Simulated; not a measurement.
**C₂H₅ClFGaO: one molecule under many settings**

Aim: run C₂H₅ClFGaO under a spread of inputs, and see what each costs and gives.

Program: an electronic-structure code, Gaussian basis. Level of theory: the settings change from run to run. These are calculated values, not measurements.

**1. The relaxed structure**

The geometry comes from an earlier relaxation with PBE0-D4 in a triple-zeta def2 set; it is a stationary point, not always the lowest conformer.

SMILES `CC[O][Ga]([F])[Cl]`, 11 atoms, charge 0, spin multiplicity 1.

Atoms are counted from 1 here; the program's logs count them from 0.

Bond lengths: C1–C2 1.511 Å, C1–H7 1.093 Å, C1–H8 1.095 Å, C1–H9 1.092 Å, C2–O3 1.420 Å, C2–H10 1.094 Å, C2–H11 1.097 Å, O3–Ga4 1.758 Å, Ga4–F5 1.745 Å, Ga4–Cl6 2.105 Å. Angles: C2–C1–H7 110.6°, C2–C1–H8 110.9°, C2–C1–H9 110.6°, H7–C1–H8 107.5°, H7–C1–H9 108.3°, H8–C1–H9 108.9°, C1–C2–O3 112.3°, C1–C2–H10 110.3°, C1–C2–H11 110.1°, O3–C2–H10 105.8°, O3–C2–H11 110.8°, H10–C2–H11 107.3°, C2–O3–Ga4 121.9°, O3–Ga4–F5 119.4°, O3–Ga4–Cl6 122.1°, F5–Ga4–Cl6 118.5°.

**2. revPBE/def2-TZVP**

This run has D4 dispersion.

Input file in.yaml:

```yaml
crystal:
  periodic: [false, false, false]
  atoms:
    - {symbol: C, position_ang: [0.002164, -1.260449, 0.672856]}
    - {symbol: C, position_ang: [0.998241, -0.246130, 0.161681]}
    - {symbol: O, position_ang: [0.500491, 1.082263, 0.231581]}
    - {symbol: Ga, position_ang: [-0.827547, 1.629788, -0.781549]}
    - {symbol: F, position_ang: [-1.453386, 0.571634, -2.019993]}
    - {symbol: Cl, position_ang: [-1.670770, 3.547513, -0.580974]}
    - {symbol: H, position_ang: [0.439913, -2.261980, 0.673387]}
    - {symbol: H, position_ang: [-0.887039, -1.289891, 0.035172]}
    - {symbol: H, position_ang: [-0.303065, -1.018193, 1.693114]}
    - {symbol: H, position_ang: [1.902626, -0.259058, 0.777805]}
    - {symbol: H, position_ang: [1.298374, -0.495497, -0.863069]}
basis:
  gaussian: {orbitals: def2-TZVP}
hamiltonian: {xc: {name: revPBE}, dispersion: d4}
```

Started as:

```sh
$ dft run in.yaml --threads 2 --pin off --events-out ev --progress --plain --max-ram 22528MiB --backend cpu
```

Standard output:

```text
Functional definition: revPBE
  name "revPBE"
  cite "Zhang & Yang, Phys. Rev. Lett. 80, 890 (1998) doi:10.1103/PhysRevLett.80.890"
  cite "Perdew, Burke & Ernzerhof, Phys. Rev. Lett. 77, 3865 (1996) doi:10.1103/PhysRevLett.77.3865"
  parameter kappa = 1.245
  parameter beta = 0.06672455060314922
  exchange = pbe_x(kappa = kappa, mu = beta*pi^2/3)
  correlation = pbe_c(beta = beta)
1511 factors; their error is unknown
mean field evaluation 1: about -71802.8434 eV, gradient 9.1e1 eV
mean field evaluation 2: about -71705.9554 eV, gradient 2.2e2 eV
mean field evaluation 4: about -71817.6527 eV, gradient 2.0e1 eV
mean field evaluation 8: about -71818.2470 eV, gradient 3.0e-1 eV
mean field evaluation 16: about -71818.2107 eV, gradient 1.3e-3 eV
mean field -71818.21070389 eV, -2639.2705632364 hartree, gradient 3.3e-5 eV, S^2 0.000000; 0 other end points of the search recorded, 0 dependent functions left out
reference -71818.21076214 eV, -2639.2705653768 hartree; 41, 41 occupied and 198, 198 virtual orbitals, 1511 factors
Total energy: -71818.93190056 eV, -2639.2970667250 hartree
```

Run time: 3.8 s. Hardware: 2 threads of AMD EPYC 7R13, shared host.

**3. PBE-QIDH/ANO-RCC-VTZP**

Set apart from the defaults: atoms shaken by 0.15 Å, density fitting with def2-universal-jkfit, the search for lower states set to off.

Input file in.yaml:

```yaml
crystal:
  periodic: [false, false, false]
  atoms:
    - {symbol: C, position_ang: [-0.013408, -1.145841, 0.476038]}
    - {symbol: C, position_ang: [1.013614, -0.096287, 0.037309]}
    - {symbol: O, position_ang: [0.341514, 1.203252, 0.219512]}
    - {symbol: Ga, position_ang: [-0.786073, 1.456081, -0.795098]}
    - {symbol: F, position_ang: [-1.313133, 0.685444, -1.793308]}
    - {symbol: Cl, position_ang: [-1.588209, 3.687681, -0.629330]}
    - {symbol: H, position_ang: [0.375866, -2.286051, 0.915714]}
    - {symbol: H, position_ang: [-0.766157, -1.483749, -0.073867]}
    - {symbol: H, position_ang: [-0.223677, -1.066466, 1.841508]}
    - {symbol: H, position_ang: [1.802552, -0.094164, 0.965541]}
    - {symbol: H, position_ang: [1.262727, -0.280275, -0.942445]}
basis:
  gaussian: {orbitals: ANO-RCC-VTZP, fitting: {mean_field: def2-universal-jkfit}}
hamiltonian: {xc: {name: PBE-QIDH}}
scf: {lower_state_search: off}
output: {forces: true}
```

The command is unchanged.

Standard output (excerpt; [...] marks lines left out):

```text
Functional definition: PBE-QIDH
  name "PBE-QIDH"
  cite "Brémond, Sancho-García, Pérez-Jiménez & Adamo, J. Chem. Phys. 141, 031101 (2014) doi:10.1063/1.4890314"
  cite "Perdew, Burke & Ernzerhof, Phys. Rev. Lett. 77, 3865 (1996) doi:10.1103/PhysRevLett.77.3865"
[...]
788 factors; integrals over basis functions are off by at most 5.5e-1 eV
[...]
mean field -72335.45766262 eV, -2658.2790383670 hartree, gradient 4.5e-6 eV, S^2 0.000000; 0 other end points of the search recorded, 0 dependent functions left out
18 core orbitals not correlated: weight in the atoms' cores, before any rotation towards them, 1.000 or more for the frozen orbitals, at most 0.000 for the correlated occupied ones
reference -72335.45768566 eV, -2658.2790392138 hartree; 23, 23 occupied and 226, 226 virtual orbitals, 788 factors
second order -45.97004010 eV of doubles, -0.00000000 eV of singles
[...]
Atom 2 at     0.341514     1.203252     0.219512 Å, force     8.288799    -2.641572     5.814071 eV/Å
Atom 3 at    -0.786073     1.456081    -0.795098 Å, force     3.139840    20.841552    15.072145 eV/Å
Atom 4 at    -1.313133     0.685444    -1.793308 Å, force   -11.675546   -16.583165   -21.775396 eV/Å
Atom 5 at    -1.588209     3.687681    -0.629330 Å, force     0.634056    -2.097968    -0.195221 eV/Å
Atom 6 at     0.375866    -2.286051     0.915714 Å, force     0.116601     2.995714    -2.205487 eV/Å
Atom 7 at    -0.766157    -1.483749    -0.073867 Å, force    -3.632334    -0.431546    -2.348982 eV/Å
Atom 8 at    -0.223677    -1.066466     1.841508 Å, force    -0.311113     0.814830    -4.581289 eV/Å
Atom 9 at     1.802552    -0.094164     0.965541 Å, force    -1.299479    -0.095447    -3.361806 eV/Å
Atom 10 at     1.262727    -0.280275    -0.942445 Å, force     1.480889    -0.033950    -2.044912 eV/Å
Dipole moment:     0.421211    -1.104766     0.012187 e Å
Checks for a lower state left out: starts, cluster_reference, orbital_swaps, neighbouring_geometries, increment
```

It took 37 s on 2 threads of AMD EPYC 7R13, shared host; peak memory 0.99 GiB.

Largest force 29.757 eV/Å, dipole 5.68 D.

**4. r2SCAN0/def2-TZVPP**

Input file in.yaml:

```yaml
crystal:
  periodic: [false, false, false]
  atoms:
    - {symbol: C, position_ang: [0.002164, -1.260449, 0.672856]}
    - {symbol: C, position_ang: [0.998241, -0.246130, 0.161681]}
    - {symbol: O, position_ang: [0.500491, 1.082263, 0.231581]}
    - {symbol: Ga, position_ang: [-0.827547, 1.629788, -0.781549]}
    - {symbol: F, position_ang: [-1.453386, 0.571634, -2.019993]}
    - {symbol: Cl, position_ang: [-1.670770, 3.547513, -0.580974]}
    - {symbol: H, position_ang: [0.439913, -2.261980, 0.673387]}
    - {symbol: H, position_ang: [-0.887039, -1.289891, 0.035172]}
    - {symbol: H, position_ang: [-0.303065, -1.018193, 1.693114]}
    - {symbol: H, position_ang: [1.902626, -0.259058, 0.777805]}
    - {symbol: H, position_ang: [1.298374, -0.495497, -0.863069]}
basis:
  gaussian: {orbitals: def2-TZVPP}
hamiltonian: {xc: {name: r2SCAN0}}
output: {forces: true}
```

Started as:

```sh
$ dft run in.yaml --threads 2 --pin off --events-out ev --progress --plain --max-ram 22528MiB --backend cuda --devices 0, --max-vram 18GiB
```

Standard output (excerpt; [...] marks lines left out):

```text
Functional definition: r2SCAN0
  name "r2SCAN0"
  cite "Bursch, Neugebauer, Ehlert & Grimme, J. Chem. Phys. 156, 134105 (2022) doi:10.1063/5.0086040"
  cite "Furness, Kaplan, Ning, Perdew & Sun, J. Phys. Chem. Lett. 11, 8208 (2020) doi:10.1021/acs.jpclett.0c02405"
  cite "Furness, Kaplan, Ning, Perdew & Sun, J. Phys. Chem. Lett. 11, 9248 (2020) doi:10.1021/acs.jpclett.0c03077"
  parent r2scan
[...]
1700 factors; their error is unknown
[...]
mean field -71820.66595546 eV, -2639.3607920672 hartree, gradient 6.4e-5 eV, S^2 0.000000; 0 other end points of the search recorded, 0 dependent functions left out
[...]
reference -71820.66596579 eV, -2639.3607924469 hartree; 41, 41 occupied and 243, 243 virtual orbitals, 1700 factors
Total energy: -71820.66596579 eV, -2639.3607924469 hartree
Atom 0 at     0.002164    -1.260449     0.672856 Å, force    -0.071438    -0.054573     0.036334 eV/Å
Atom 1 at     0.998241    -0.246130     0.161681 Å, force     0.140076    -0.023799    -0.009950 eV/Å
Atom 2 at     0.500491     1.082263     0.231581 Å, force    -0.205596    -0.032817    -0.187123 eV/Å
Atom 3 at    -0.827547     1.629788    -0.781549 Å, force     0.020360    -0.136328    -0.054953 eV/Å
Atom 4 at    -1.453386     0.571634    -2.019993 Å, force     0.137866     0.211751     0.259560 eV/Å
Atom 5 at    -1.670770     3.547513    -0.580974 Å, force     0.070736    -0.169174    -0.022054 eV/Å
Atom 6 at     0.439913    -2.261980     0.673387 Å, force    -0.069961     0.168865    -0.003015 eV/Å
Atom 7 at    -0.887039    -1.289891     0.035172 Å, force     0.139905     0.015617     0.096665 eV/Å
Atom 8 at    -0.303065    -1.018193     1.693114 Å, force     0.053859    -0.034261    -0.169031 eV/Å
Atom 9 at     1.902626    -0.259058     0.777805 Å, force    -0.155347    -0.000230    -0.105018 eV/Å
Atom 10 at     1.298374    -0.495497    -0.863069 Å, force    -0.060460     0.054950     0.158586 eV/Å
Dipole moment:     0.218135    -0.257338     0.168100 e Å
```

Run time: 4.3 s. Hardware: 1 × H100 (card shared with other runs) with 2 threads of AMD EPYC 7R13, shared host.

Largest force 0.362 eV/Å, dipole 1.81 D.

**5. wB97M-V/def2-SVPD**

This run has charge +1, multiplicity 2.

in.yaml, as its differences from that of step 4:

```diff
@@ -15,4 +15,6 @@
 basis:
-  gaussian: {orbitals: def2-TZVPP}
-hamiltonian: {xc: {name: r2SCAN0}}
+  gaussian: {orbitals: def2-SVPD}
+total_charge: 1
+magnetization: {spin_polarized: true, initial_magnetization: 1}
+hamiltonian: {xc: {name: wB97M-V}}
 output: {forces: true}
```

Started as:

```sh
$ dft run in.yaml --threads 2 --pin off --events-out ev --progress --plain --max-ram 22528MiB --backend cpu
```

Standard output:

```text
Functional definition: wB97M-V
  name "wB97M-V"
  cite "Mardirossian & Head-Gordon, J. Chem. Phys. 144, 214110 (2016) doi:10.1063/1.4952647"
  cite "Becke, J. Chem. Phys. 107, 8554 (1997) doi:10.1063/1.475007"
  cite "Vydrov & Van Voorhis, J. Chem. Phys. 133, 244103 (2010) doi:10.1063/1.3521275"
  # Of w^i u^j: cxij and so on, Table III.
  parameter omega = 0.3/bohr
  parameter cx = 0.15
  parameter cx01 = 1.007
  parameter cx10 = 0.259
  parameter css00 = 0.443
  parameter css04 = -1.437
  parameter css10 = -4.535
  parameter css20 = -3.390
  parameter css43 = 4.278
  parameter cos00 = 1.000
  parameter cos10 = 1.358
  parameter cos20 = 2.924
  parameter cos21 = -8.812
  parameter cos60 = -1.390
  parameter cos61 = 9.142
  parameter b = 6.0
  parameter c = 0.01
  gx(w, u) = 1 - cx + cx01*u + cx10*w
  gss(w, u) = css00 + css04*u^4 + css10*w + css20*w^2 + css43*w^4*u^3
  gos(w, u) = cos00 + cos10*w + (cos20 + cos21*u)*w^2 + (cos60 + cos61*u)*w^6
  exchange = spin_sum(e_x_unif_sr(omega)*gx(b97_w, b97_u_x)) + cx*exact_x_sr(omega) + exact_x_lr(omega)
  correlation = spin_sum(e_c_pw_mod_same_spin*gss(b97_w, b97_u_same))
      + integral(e_c_pw_mod_opposite_spin*gos(b97_w_opposite, b97_u_opposite)) + vv10(b, c)
1848 factors; integrals over basis functions are off by at most 9.9e-4 eV
609 factors; integrals over basis functions are off by at most 2.5e-5 eV
mean field evaluation 1: about -71775.5649 eV, gradient 6.0e1 eV
mean field evaluation 2: about -71748.0559 eV, gradient 1.0e2 eV
mean field evaluation 4: about -71789.9957 eV, gradient 1.0e1 eV
mean field evaluation 8: about -71790.7508 eV, gradient 4.4e0 eV
mean field evaluation 16: about -71791.5275 eV, gradient 3.2e-1 eV
mean field -71791.53091192 eV, -2638.2900989658 hartree, gradient 1.8e-5 eV, S^2 0.754785; 2 other end points of the search recorded, 0 dependent functions left out
the calculation of the forces begins
reference -71791.53097872 eV, -2638.2901014206 hartree; 41, 40 occupied and 150, 151 virtual orbitals, 1848 factors
Total energy: -71791.53097872 eV, -2638.2901014206 hartree
Atom 0 at     0.002164    -1.260449     0.672856 Å, force    -1.686982    -0.557232     0.023499 eV/Å
Atom 1 at     0.998241    -0.246130     0.161681 Å, force     1.620206     1.751011     1.461365 eV/Å
Atom 2 at     0.500491     1.082263     0.231581 Å, force     2.548141    -2.709789     1.180058 eV/Å
Atom 3 at    -0.827547     1.629788    -0.781549 Å, force    -3.418220     1.953449    -2.355789 eV/Å
Atom 4 at    -1.453386     0.571634    -2.019993 Å, force     0.549487    -0.182817     0.480302 eV/Å
Atom 5 at    -1.670770     3.547513    -0.580974 Å, force     0.376185    -0.417548     0.172973 eV/Å
Atom 6 at     0.439913    -2.261980     0.673387 Å, force     0.393695     0.024060    -0.199804 eV/Å
Atom 7 at    -0.887039    -1.289891     0.035172 Å, force    -0.158188    -0.109846    -0.100928 eV/Å
Atom 8 at    -0.303065    -1.018193     1.693114 Å, force     0.133555     0.182733     0.155546 eV/Å
Atom 9 at     1.902626    -0.259058     0.777805 Å, force     0.046804     0.088273     0.042938 eV/Å
Atom 10 at     1.298374    -0.495497    -0.863069 Å, force    -0.404682    -0.022294    -0.860160 eV/Å
Dipole moment:     0.996240    -1.014931     0.682719 e Å
```

Run time: 69 s. Hardware: 2 threads of AMD EPYC 7R13, shared host; peak memory 1.4 GiB.

Largest force 4.588 eV/Å, ⟨S²⟩ 0.755.

(Part 1 of 2 ends here.)
